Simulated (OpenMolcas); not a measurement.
# Pt³⁺ among point charges: CASSCF and CASPT2 levels and susceptibility, part 2 of 2

How does a field of 4 point charges split the states of Pt³⁺, and what χT follows?

OpenMolcas 26.06; ANO-RCC-VDZP, DKH2, active space 7 electrons in 5 orbitals (5d), orbitals: per spin and parity. Surroundings: 4 point charges of -2 e arranged as a tetrahedron (Td), 1.99 Å from the ion. The steps go on from the part before.

## (6) CASPT2: IPEA 0.25, imaginary shift 0.1 (closed shells correlated: 4f 5s 5p)

a.inp reads:

```
>>> COPY JOB001 $Project.JobIph
&CASPT2
Multistate=10 1 2 3 4 5 6 7 8 9 10
NoMult
Frozen=23
IPEA=0.25
Imaginary=0.1
MaxIter=60
WThr=0.0 0.3 0.05
PrWF=0.5
NoMix
>>> COPY JOB002 $Project.JobIph
&CASPT2
Multistate=40 1 2 3 4 5 6 7 8 9 10 11 12 13 14 15 16 17 18 19 20 21 22
23 24 25 26 27 28 29 30 31 32 33 34 35 36 37 38 39 40
NoMult
Frozen=23
IPEA=0.25
Imaginary=0.1
MaxIter=60
WThr=0.0 0.3 0.05
PrWF=0.5
NoMix
```

Log:

```text
Orbital specifications:
      -----------------------

      Symmetry species                           1
                                                 a
      Frozen orbitals                           23
      Inactive orbitals                         11
      Active orbitals                            5
      Secondary orbitals                        20
      Deleted orbitals                           0
      Number of basis functions                 59
Type of calculation                        SS-CASPT2
      Fock operator                              state-specific
      IPEA shift                                 0.25
      Real shift                                 0.00
      Imaginary shift                            0.10
      The input orbitals will be transformed to quasi-canonical
Reference energy:      -18400.3704886528
      E2 (Non-variational):      -0.3111478305
      Shift correction:          -0.0001467679
      E2 (Variational):          -0.3112945984
      Total energy:          -18400.6817832512
      Residual norm:              0.0000000810
      Reference weight:           0.94197
      Contributions to the CASPT2 correlation energy
      Active & Virtual Only:         -0.1068969942
      One Inactive Excited:          -0.1210029008
      Two Inactive Excited:          -0.0832479355
Reference energy:      -18400.3531256258
      E2 (Non-variational):      -0.3127742659
      Shift correction:          -0.0001601671
      E2 (Variational):          -0.3129344330
      Total energy:          -18400.6660600588
      Residual norm:              0.0000000706
      Reference weight:           0.94067
      Contributions to the CASPT2 correlation energy
      Active & Virtual Only:         -0.1081510912
      One Inactive Excited:          -0.1211732307
      Two Inactive Excited:          -0.0834499440
::    CASPT2 Root  1     Total energy: -18400.68178325
::    CASPT2 Root  2     Total energy: -18400.66606006
::    CASPT2 Root  3     Total energy: -18400.66625928
::    CASPT2 Root  4     Total energy: -18400.66564350
::    CASPT2 Root  5     Total energy: -18400.65212704
::    CASPT2 Root  6     Total energy: -18400.65209552
::    CASPT2 Root  7     Total energy: -18400.65172142
::    CASPT2 Root  8     Total energy: -18400.61015387
::    CASPT2 Root  9     Total energy: -18400.61051537
::    CASPT2 Root 10     Total energy: -18400.61023358
Orbital specifications:
      -----------------------

      Symmetry species                           1
                                                 a
      Frozen orbitals                           23
      Inactive orbitals                         11
      Active orbitals                            5
      Secondary orbitals                        20
      Deleted orbitals                           0
      Number of basis functions                 59
Type of calculation                        SS-CASPT2
      Fock operator                              state-specific
      IPEA shift                                 0.25
      Real shift                                 0.00
      Imaginary shift                            0.10
      The input orbitals will be transformed to quasi-canonical
Reference energy:      -18400.2955066384
      E2 (Non-variational):      -0.3180572617
      Shift correction:          -0.0001760483
      E2 (Variational):          -0.3182333101
      Total energy:          -18400.6137399484
      Residual norm:              0.0000000435
      Reference weight:           0.93893
      Contributions to the CASPT2 correlation energy
      Active & Virtual Only:         -0.1114436652
      One Inactive Excited:          -0.1218612355
      Two Inactive Excited:          -0.0847523610
Reference energy:      -18400.2955066383
      E2 (Non-variational):      -0.3175306367
      Shift correction:          -0.0001679848
      E2 (Variational):          -0.3176986215
      Total energy:          -18400.6132052599
      Residual norm:              0.0000000436
      Reference weight:           0.93940
      Contributions to the CASPT2 correlation energy
      Active & Virtual Only:         -0.1112443435
      One Inactive Excited:          -0.1215327166
      Two Inactive Excited:          -0.0847535766
::    CASPT2 Root  1     Total energy: -18400.61373995
::    CASPT2 Root  2     Total energy: -18400.61320526
::    CASPT2 Root  3     Total energy: -18400.61259450
::    CASPT2 Root  4     Total energy: -18400.61261665
::    CASPT2 Root  5     Total energy: -18400.61266316
::    CASPT2 Root  6     Total energy: -18400.60755676
::    CASPT2 Root  7     Total energy: -18400.60315080
::    CASPT2 Root  8     Total energy: -18400.60307099
::    CASPT2 Root  9     Total energy: -18400.60322587
::    CASPT2 Root 10     Total energy: -18400.59124187
::    CASPT2 Root 11     Total energy: -18400.59116819
::    CASPT2 Root 12     Total energy: -18400.59132276
::    CASPT2 Root 13     Total energy: -18400.59006467
::    CASPT2 Root 14     Total energy: -18400.59006566
::    CASPT2 Root 15     Total energy: -18400.58999494
::    CASPT2 Root 16     Total energy: -18400.58499531
::    CASPT2 Root 17     Total energy: -18400.58495324
::    CASPT2 Root 18     Total energy: -18400.58222304
::    CASPT2 Root 19     Total energy: -18400.58200875
::    CASPT2 Root 20     Total energy: -18400.58209431
::    CASPT2 Root 21     Total energy: -18400.57277149
::    CASPT2 Root 22     Total energy: -18400.57262311
::    CASPT2 Root 23     Total energy: -18400.57262799
::    CASPT2 Root 24     Total energy: -18400.57201922
::    CASPT2 Root 25     Total energy: -18400.57173597
::    CASPT2 Root 26     Total energy: -18400.57244626
::    CASPT2 Root 27     Total energy: -18400.55816705
::    CASPT2 Root 28     Total energy: -18400.55813802
::    CASPT2 Root 29     Total energy: -18400.53755219
::    CASPT2 Root 30     Total energy: -18400.53434817
```

This run took 12 s in all on 1 thread of Arm Neoverse V1, shared host.

SS-CASPT2: lowest energy less the reference's lowest, -0.3113 hartree; reference weights 0.933 to 0.942.

Spin-free states, with their symmetry labels:

```tsv
state	degeneracy	E (cm-1)	free-ion L (%)
4A2	1	0	F (100)
4T2	3	3467	F (100)
4T1	3	6541	F (98)
2E	2	14992	G (80)
2T1	3	15179	G (73)
4T1	3	15689	P (98)
2A1	1	16291	G (100)
2T2	3	17258	G (92)
2T1	3	19871	H (55)
2T2	3	20135	H (79)
2E	2	21247	H (56)
2T1	3	21876	P (55)
2T1	3	23947	H (85)
2T2	3	24080	D (73)
2E	2	27134	D (50)
2A2	1	31655	F (100)
2T2	3	32389	F (98)
2T1	3	33413	F (97)
2E	2	49256	D (100)
2T2	3	50023	D (98)
```

With spin-orbit coupling:

| E (cm-1) | Degeneracy | Label | 2S+1 | g |
| --- | --- | --- | --- | --- |
| 0 | 4 | Γ8 | 4 |  |
| 1950 | 4 | Γ8 | 4 |  |
| 2720 | 2 | Γ6 | 4 | 4.33 4.33 4.33 |
| 10680 | 4 | Γ8 | 4 |  |
| 11550 | 2 | Γ6 | 4 | 2.52 2.52 2.52 |
| 11630 | 2 | Γ7 | 4 | 3.63 3.63 3.63 |
| 13330 | 4 | Γ8 | 4 |  |
| 13420 | 2 | Γ7 | 4 | 1.81 1.81 1.81 |
| 13590 | 4 | Γ8 | 4 |  |
| 19270 | 4 | Γ8 | 4 |  |
| 19460 | 2 | Γ6 | 2 | 3.76 3.76 3.76 |
| 19620 | 4 | Γ8 | 4 |  |
| 20130 | 4 | Γ8 | 2 |  |
| 21460 | 2 | Γ7 | 4 | 2.44 2.44 2.44 |
| 22010 | 4 | Γ8 | 2 |  |
| 23880 | 2 | Γ6 | 4 | 2.03 2.03 2.03 |
| 26070 | 4 | Γ8 | 2 |  |
| 26750 | 2 | Γ7 | 2 | 3.80 3.80 3.80 |
| 27330 | 2 | Γ6 | 2 | 2.63 2.63 2.63 |
| 27940 | 4 | Γ8 | 2 |  |
| 28100 | 4 | Γ8 | 2 |  |
| 28160 | 2 | Γ7 | 2 | 2.33 2.33 2.33 |
| 29280 | 2 | Γ6 | 2 | 2.94 2.94 2.94 |
| 32600 | 4 | Γ8 | 4 |  |

Powder χT (cm³ K/mol): 3.91 at 2 K, 3.92 at 5 K, 3.92 at 10 K, 3.93 at 20 K, 3.95 at 50 K, 4.00 at 100 K, 4.04 at 150 K, 4.08 at 200 K, 4.13 at 250 K, 4.17 at 300 K.

## (7) The methods side by side

A. CASSCF
B. SS-CASPT2, IPEA 0.25, imaginary shift 0.1 (closed shells correlated: 4f 5s 5p)

```tsv
method	ground state	first state of that spin (cm-1)	first gap with spin-orbit (cm-1)	χT at 300 K
A	4A2	4T2 3811	2086.5	4.18
B	4A2	4T2 3467	1954.4	4.17
```

## (8) What came out

This closing draws on all 2 parts.

| quantity | value |
| --- | --- |
| method | SS-CASPT2, IPEA 0.25, imaginary shift 0.1 (closed shells correlated: 4f 5s 5p) |
| spin-free ground state | 4A2, 1-fold in its orbital part |
| first state of the same spin within the active space | 4T2 at 3470 cm⁻¹ |
| lowest level | 4-fold Γ8 |
| next level | 1954.4 cm⁻¹ |
| χT at 300 K | 4.17 cm³ K/mol |
| effective moment at 300 K | 5.78 μB |

Cost by method:

```tsv
method	time of its own steps	time with the reference
A. CASSCF	12 s	12 s
B. SS-CASPT2, IPEA 0.25, imaginary shift 0.1, +4f 5s 5p	12 s	24 s
```

Times are of one thread on a shared host.

**Reading.** The spin-free ground state (4A2) comes to 100 % from free-ion F terms and keeps the highest spin of the shell. χT at 300 K is 4.17, against 1.88 cm³ K/mol for the spin alone, so orbital moment adds to it. CASPT2 does not keep the components of a term degenerate, and the means are used. The field of point charges can differ much from that of real complexes. Point charges carry no covalency, so the field is a model and not that of real ligands.
